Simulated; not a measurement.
# TiSe3: from a guess to a relaxed structure, part 3 of 3

Aim: relax a trial structure of TiSe3 and see where it ends.

DFT PBE, scalar-relativistic, plane waves, PAW. Earlier steps stand in the parts before.

## 5. Changed: preconditioner none

input.yaml

```yaml
crystal:
  lattice:
    - [4.2935122949, 0.0, 0.0]
    - [0.0, 4.2935122949, 0.0]
    - [0.0, 0.0, 4.2935122949]
  atoms:
    - { symbol: Ti, position: [0.0, 0.0, 0.0], spin: 1.41 }
    - { symbol: Se, position: [0.0, 0.5, 0.5] }
    - { symbol: Se, position: [0.5, 0.0, 0.5] }
    - { symbol: Se, position: [0.5, 0.5, 0.0] }
basis:
  ecutwfc: 420
kpoints:
  mp_grid: { grid: [12, 12, 12] }
hamiltonian:
  xc: pbe
scf:
  occupations: { method: gaussian, width: 0.1 }
  mixing: { preconditioner: none }
output:
  forces: true
  eigenvalues: true
  stress: true
magnetization:
  spin_polarized: true
```

Started as:

```
dft run input.yaml --threads 1 --pin off --max-ram 2560MiB --backend cpu --events-out ev --progress --plain --runs-dir out
```

The program printed:

```text
Warning: RAYON_NUM_THREADS=1 ignored (pool sized by the plan → 1); use --threads N
Engine: dft, x86_64-unknown-linux-gnu
Pseudopotentials: kind: paw
Pseudopotential: Ti, paw, valence charge 12, recommended cutoff 420 eV (normal), Ti.paw
Pseudopotential: Se, paw, valence charge 16, recommended cutoff 420 eV (normal), Se.paw
Functional definition: PBE
  parameter kappa = 0.804
  parameter beta = 0.06672455060314922
  exchange = pbe_x(kappa = kappa, mu = beta*pi^2/3)
  correlation = pbe_c(beta = beta)
Crystal: 4 atoms, lattice volume = 79.148 Å³
Basis set: ecut = 420 eV, 1551 PW (Γ), exchange–correlation on 60×60×60 points (8 copies of the dense FFT grid, shifted against one another)
Bands: 37, of which v1, the nominal top of the filled ones, is band 30 counted from 1 (29 counted from 0)
Symmetry: 48 space group operations
Space group: Pm-3m (ITA 221), of the structure as read, at distance tolerance 4.3e-5 Å
Magnetic group: BNS 221.92 (UNI 1594), of the structure as read, at distance tolerance 4.3e-5 Å
k-points: 84 of 1728
Non-local potential: Ti, projectors of the file, l = 0: 3, l = 1: 2, l = 2: 3, l = 3: 1
Non-local potential: Se, projectors of the file, l = 0: 2, l = 1: 2, l = 2: 3, l = 3: 1
PAW form: soft (Blöchl's): semilocal exchange-correlation on the pseudo side does not see the compensation charge
PAW one-centre angular grid: Ti, 590 points (default); XC on 64 Gauss nodes
PAW one-centre angular grid: Se, 590 points (default); XC on 64 Gauss nodes
Initial density: superposition of atomic densities (chi_scale 0.1, normalization cell, long waves kept (reshape's long-wave potential 0.00 eV rms))
Starting moments: Σ|m| = 1.41 μB on 1 of 4 sites
Initial wavefunctions: pseudopotential atomic-orbital guess
Functional: x = pbe(κ = 0.804, μ = 0.2195149727645171), c = pbe(β = 0.06672455060314922)
SCF iter   1: F=—  HF=-18906.334194 eV  |F-HF|=—  |Δ(HF+E_count)|=         —  Δρ=5.63e-2 (↑5.63e-2 ↓1.91e-2)  dr2=8.23e0  dr2_m=3.83e-1  M=2.049 μB ∫|m|=2.353 μB  β_m=0.30  ethr=3.10e-3  ⟨swp⟩=5.8  Hψ=20803  notcnv=0
Mixer restart at iter 1: flushing history
SCF iter   2: F=—  HF=-18906.678447 eV  |F-HF|=—  |Δ(HF+E_count)|=   3.44e-1  Δρ=5.07e-2 (↑5.07e-2 ↓1.32e-2)  dr2=3.23e0  dr2_m=5.21e-1  M=0.594 μB ∫|m|=0.821 μB  β_m=0.24  ethr=3.10e-3  ⟨swp⟩=3.0  Hψ=14296  notcnv=0  defer=207
SCF iter   3: F=—  HF=-18906.243071 eV  |F-HF|=—  |Δ(HF+E_count)|=   4.35e-1  Δρ=9.99e-3 (↑9.99e-3 ↓8.73e-3)  dr2=9.84e-2  dr2_m=2.54e-2  M=1.211 μB ∫|m|=1.459 μB  β_m=0.55  ethr=3.10e-3  ⟨swp⟩=2.7  Hψ=9200  notcnv=0  defer=174
SCF iter   4: F=—  HF=-18906.192443 eV  |F-HF|=—  |Δ(HF+E_count)|=   5.06e-2  Δρ=5.98e-3 (↑5.98e-3 ↓1.05e-3)  dr2=3.23e-2  dr2_m=7.11e-3  M=1.317 μB ∫|m|=1.644 μB  β_m=0.67  ethr=1.64e-4  ⟨swp⟩=2.1  Hψ=11252  notcnv=0  defer=175
SCF iter   5: F=—  HF=-18906.191690 eV  |F-HF|=—  |Δ(HF+E_count)|=   7.53e-4  Δρ=1.37e-3 (↑1.37e-3 ↓6.14e-4)  dr2=1.58e-3  dr2_m=5.20e-4  M=1.267 μB ∫|m|=1.607 μB  β_m=0.71  ethr=5.39e-5  ⟨swp⟩=2.0  Hψ=11852  notcnv=0  defer=175
SCF iter   6: F=—  HF=-18906.192399 eV  |F-HF|=—  |Δ(HF+E_count)|=   7.08e-4  Δρ=1.60e-3 (↑1.60e-3 ↓3.42e-4)  dr2=1.58e-3  dr2_m=6.60e-4  M=1.274 μB ∫|m|=1.629 μB  β_m=0.71  ethr=2.64e-6  ⟨swp⟩=2.4  Hψ=11550  notcnv=0  defer=175
SCF iter   7: F=—  HF=-18906.192620 eV  |F-HF|=—  |Δ(HF+E_count)|=   2.21e-4  Δρ=5.34e-4 (↑5.34e-4 ↓9.76e-5)  dr2=1.61e-4  dr2_m=6.76e-5  M=1.268 μB ∫|m|=1.634 μB  β_m=0.76  ethr=2.63e-6  ⟨swp⟩=2.0  Hψ=8523  notcnv=0  defer=175
SCF iter   8: F=—  HF=-18906.192647 eV  |F-HF|=—  |Δ(HF+E_count)|=   2.65e-5  Δρ=1.77e-4 (↑1.77e-4 ↓3.29e-5)  dr2=3.24e-5  dr2_m=7.60e-6  M=1.263 μB ∫|m|=1.634 μB  β_m=0.81  ethr=2.68e-7  ⟨swp⟩=2.0  Hψ=11338  notcnv=0  defer=175
SCF iter   9: F=—  HF=-18906.192652 eV  |F-HF|=—  |Δ(HF+E_count)|=   5.38e-6  Δρ=6.63e-5 (↑6.63e-5 ↓1.96e-5)  dr2=4.51e-6  dr2_m=1.17e-6  M=1.265 μB ∫|m|=1.634 μB  β_m=0.89  ethr=5.40e-8  ⟨swp⟩=2.1  Hψ=7230  notcnv=0  defer=175
SCF iter  10: F=—  HF=-18906.192653 eV  |F-HF|=—  |Δ(HF+E_count)|=   1.17e-6  Δρ=1.23e-5 (↑1.23e-5 ↓4.05e-6)  dr2=3.13e-8  dr2_m=3.77e-8  M=1.266 μB ∫|m|=1.634 μB  β_m=0.91  ethr=7.52e-9  ⟨swp⟩=2.0  Hψ=8541  notcnv=0  defer=175
SCF iter  11: F=—  HF=-18906.192653 eV  |F-HF|=—  |Δ(HF+E_count)|=   6.47e-8  Δρ=2.32e-6 (↑2.32e-6 ↓1.59e-6)  dr2=1.19e-9  dr2_m=2.60e-9  M=1.266 μB ∫|m|=1.634 μB  β_m=0.96  ethr=5.22e-11  ⟨swp⟩=2.0  Hψ=11361  notcnv=0  defer=175
SCF iter  12: F=-18906.192653 eV  HF=-18906.192653 eV  |F-HF|=4.49e-9  |Δ(HF+E_count)|=   1.93e-9  Δρ=1.58e-6 (↑1.58e-6 ↓1.80e-7)  dr2=5.01e-9  dr2_m=4.00e-10  M=1.266 μB ∫|m|=1.634 μB  ethr=1.99e-12  ⟨swp⟩=4.9  Hψ=21762  notcnv=0
SCF 1 converged in 12 iterations: F = -18906.192653 eV  dr2 = 5.01e-9
Initial density: read from a saved state, or passed on in memory by an earlier SCF of this step, an earlier step, the calling program or the single point that the run made first
Starting moments: Σ|m| = 1.41 μB on 1 of 4 sites; this step starts from the density that it was given
Initial wavefunctions: those read from a saved state, or passed on in memory by an earlier step or the calling program
iter 1 solved again at ethr=8.34e-12 eV; its pass at ethr=1.67e-6 eV (dr2=5.01e-9 eV) is discarded
SCF iter   1: F=—  HF=-18906.192653 eV  |F-HF|=—  |Δ(HF+E_count)|=         —  Δρ=1.58e-6 (↑1.58e-6 ↓1.80e-7)  dr2=5.01e-9  dr2_m=4.00e-10  M=1.266 μB ∫|m|=1.634 μB  ethr=8.34e-12  ⟨swp⟩=1.0  Hψ=27918  notcnv=0
SCF iter   2: F=—  HF=-18906.379050 eV  |F-HF|=—  |Δ(HF+E_count)|=   1.86e-1  Δρ=3.16e-2 (↑2.66e-2 ↓3.16e-2)  dr2=5.38e0  dr2_m=4.93e-3  M=-0.212 μB ∫|m|=0.212 μB  ethr=1.67e-6  ⟨swp⟩=1.0  Hψ=30880  notcnv=0
SCF iter   3: F=—  HF=-18906.153355 eV  |F-HF|=—  |Δ(HF+E_count)|=   2.26e-1  Δρ=1.11e-2 (↑4.37e-3 ↓1.11e-2)  dr2=8.28e-2  dr2_m=4.23e-2  M=-0.951 μB ∫|m|=1.143 μB  ethr=1.67e-6  ⟨swp⟩=1.0  Hψ=20008  notcnv=0
SCF iter   4: F=—  HF=-18906.192562 eV  |F-HF|=—  |Δ(HF+E_count)|=   3.92e-2  Δρ=2.58e-4 (↑1.99e-4 ↓2.58e-4)  dr2=1.47e-4  dr2_m=1.76e-5  M=-1.258 μB ∫|m|=1.626 μB  ethr=1.67e-6  ⟨swp⟩=1.0  Hψ=19935  notcnv=0
an SCF towards the filling of the open d shells in which the orbitals that avoid the neighbouring atoms hold both spins ahead of the others, with the run's symmetry operations kept, reached no lower state that the run goes on to. This is no proof of a minimum
SCF converged after 12 iterations
Magnetization: 1.2656 μB (30.6328 up, 29.3672 down)
Absolute magnetization: 1.6272 μB (∫|ρ↑−ρ↓|, with the PAW one-centre terms)
Spin contamination: 0.0975 ħ² per cell (⟨S²⟩ above its minimum at these occupations)
Per-site moments (μB) at R_I (Å): [(1.2478424894990299, 1.2523383092680374), (-0.05082920329813421, 1.2523383092680374), (-0.05082920329813394, 1.2523383092680374), (-0.050829203298134604, 1.2523383092680374)]
Free energy (F): -18906.192653 eV
Harris-Foulkes:  -18906.192653 eV  (|F-HF|=4.49e-9)
Internal energy: -18906.161784 eV  (E = F + TS)
E sigma→0 (E₀):  -18906.177219 eV
Entropy (-TS):   -0.030869 eV (-7.717 meV/atom)
Fermi energy:    12.183281 eV
--- Per-component energies (eV) ---
  E_band       = -1174.655555
  E_kinetic    = 624.192256
  E_local      = -7107.592379  (includes V_loc(G=0)·N_el)
  E_nonlocal   = -1772.325459
  E_hartree    = 3507.424514
  E_xc         = -408.819919
  E_vxc        = -414.839406  (∫ρ·V_xc dr)
  E_paw        = -6784.116112  (= ΣΔE_a)
  E_vpaw       = 481.061839  (= ΣTr[D̂ρ^β])
  E_aug_tail   = -0.001660  (compensation charges beyond the density's cutoff)
  E_ewald      = -6964.923025
  E_smearing   = -0.030869  (= −TS)
  E_closure    = -0.000000  (closes the sum)
  Σ components = -18906.192653   (vs F -18906.192653, Δ=0.00e0)
--- Forces (eV/Å), atoms counted from 1 ---
  atom   1  Ti    -0.00000000     0.00000000    -0.00000000
  atom   2  Se     0.00000000     0.00000000     0.00000000
  atom   3  Se     0.00000000    -0.00000000     0.00000000
  atom   4  Se     0.00000000    -0.00000000     0.00000000
  max |Σ_I F_I| component: 1.84e-29 eV/Å
--- Stress (GPa, compression-positive) ---
       -0.000471       0.000000       0.000000
        0.000000      -0.000471      -0.000000
        0.000000       0.000000      -0.000471
  P = ⅓ Tr σ = -0.0005 GPa (-0.005 kbar)
--- Band table (eV; the first three rows and the last of 168) ---
  k-point 0 ↑: bands = ["-46.0051", "-36.3274", "-36.3192", "-36.3192", "-36.3102", "-36.3102", "-36.3102", "-36.2939", "-36.2939", "-36.2939", "-36.2504", "-36.2504", "-36.2504", "-36.2501", "-36.2501", "-36.2415", "-22.2717", "-22.2717", "-22.2717", "-3.7798", "0.1952", "0.1952", "6.4820", "6.4820", "6.4820", "10.8582", "10.8582", "10.8582", "11.5656", "11.5656", "11.8260", "11.8260", "11.8260", "12.4478", "13.1468", "13.1468", "13.1468"]
  k-point 1 ↑: bands = ["-46.0051", "-36.3273", "-36.3193", "-36.3192", "-36.3102", "-36.3100", "-36.3100", "-36.2942", "-36.2942", "-36.2939", "-36.2504", "-36.2504", "-36.2504", "-36.2501", "-36.2499", "-36.2417", "-22.2722", "-22.2717", "-22.2717", "-3.7371", "0.0905", "0.2068", "6.5155", "6.5155", "6.5676", "10.4119", "10.6357", "10.6357", "11.5864", "11.8332", "12.0057", "12.0663", "12.0663", "12.5384", "13.0007", "13.0420", "13.0420"]
  k-point 2 ↑: bands = ["-46.0051", "-36.3269", "-36.3196", "-36.3192", "-36.3102", "-36.3092", "-36.3092", "-36.2950", "-36.2950", "-36.2939", "-36.2504", "-36.2504", "-36.2504", "-36.2500", "-36.2496", "-36.2420", "-22.2733", "-22.2716", "-22.2716", "-3.6109", "-0.1970", "0.2388", "6.6127", "6.6127", "6.8073", "9.7825", "10.2299", "10.2299", "11.6104", "11.8527", "12.3203", "12.4560", "12.4560", "12.6101", "12.8487", "12.8487", "13.1732"]
  k-point 83 ↓: bands = ["-44.8372", "-36.3242", "-36.3242", "-36.3242", "-36.3084", "-36.3084", "-36.3084", "-36.3067", "-36.3067", "-36.3067", "-36.2663", "-36.2618", "-36.2618", "-36.2610", "-36.2610", "-36.2610", "-21.1080", "-21.1080", "-21.1080", "-1.1983", "-1.1983", "-1.1983", "4.8088", "5.9965", "5.9965", "5.9965", "12.4877", "13.3929", "13.3929", "13.3929", "13.5330", "13.5330", "13.5330", "13.5429", "13.5429", "13.6777", "13.6777"]
```

It took 4.2 min on 1 thread of Intel Xeon at 2.50GHz (Skylake/Cascade Lake), shared host; peak memory 1.4 GiB.

| run | ending | energy change | pressure (GPa) | gap (eV) | abs. moment (μB) | force (eV/Å) | cycles | time |
| --- | --- | --- | --- | --- | --- | --- | --- | --- |
| step 4 | converged | 0 | 0.0 | 0.00 | 1.63 | 0.00 | - | 4.8 min |
| variant | converged | 0.0 meV/atom | 0.0 | 0.00 | 1.63 | 0.00 | 12 | 4.2 min |

Same state: the changed mixing leaves the energy within 0.5 meV/atom.

## 6. Results

The summary covers parts 1 to 3. Changes of volume or cell count from the first structure of part 1.

| quantity | value |
| --- | --- |
| symmetry at the end (tolerance 0.05 Å) | space group Pm-3m (No. 221) |
| conventional cell | a = 4.294 Å, b = 4.294 Å, c = 4.294 Å, α = 90.00°, β = 90.00°, γ = 90.00° |
| volume | 19.79 Å³/atom |
| energy over the elements | +0.18 eV/atom |
| gap on the mesh | none (metal) |
| total moment | 1.27 μB/cell |

In words: The space group Pm-3m (No. 221) is kept, and the volume per atom shrinks by 21.4 % from the first guess. The formation energy is positive, so the separate elements lie lower. No finished test with a distortion of lower symmetry is shown, so the end may be a saddle point. Other magnetic orders were not searched.
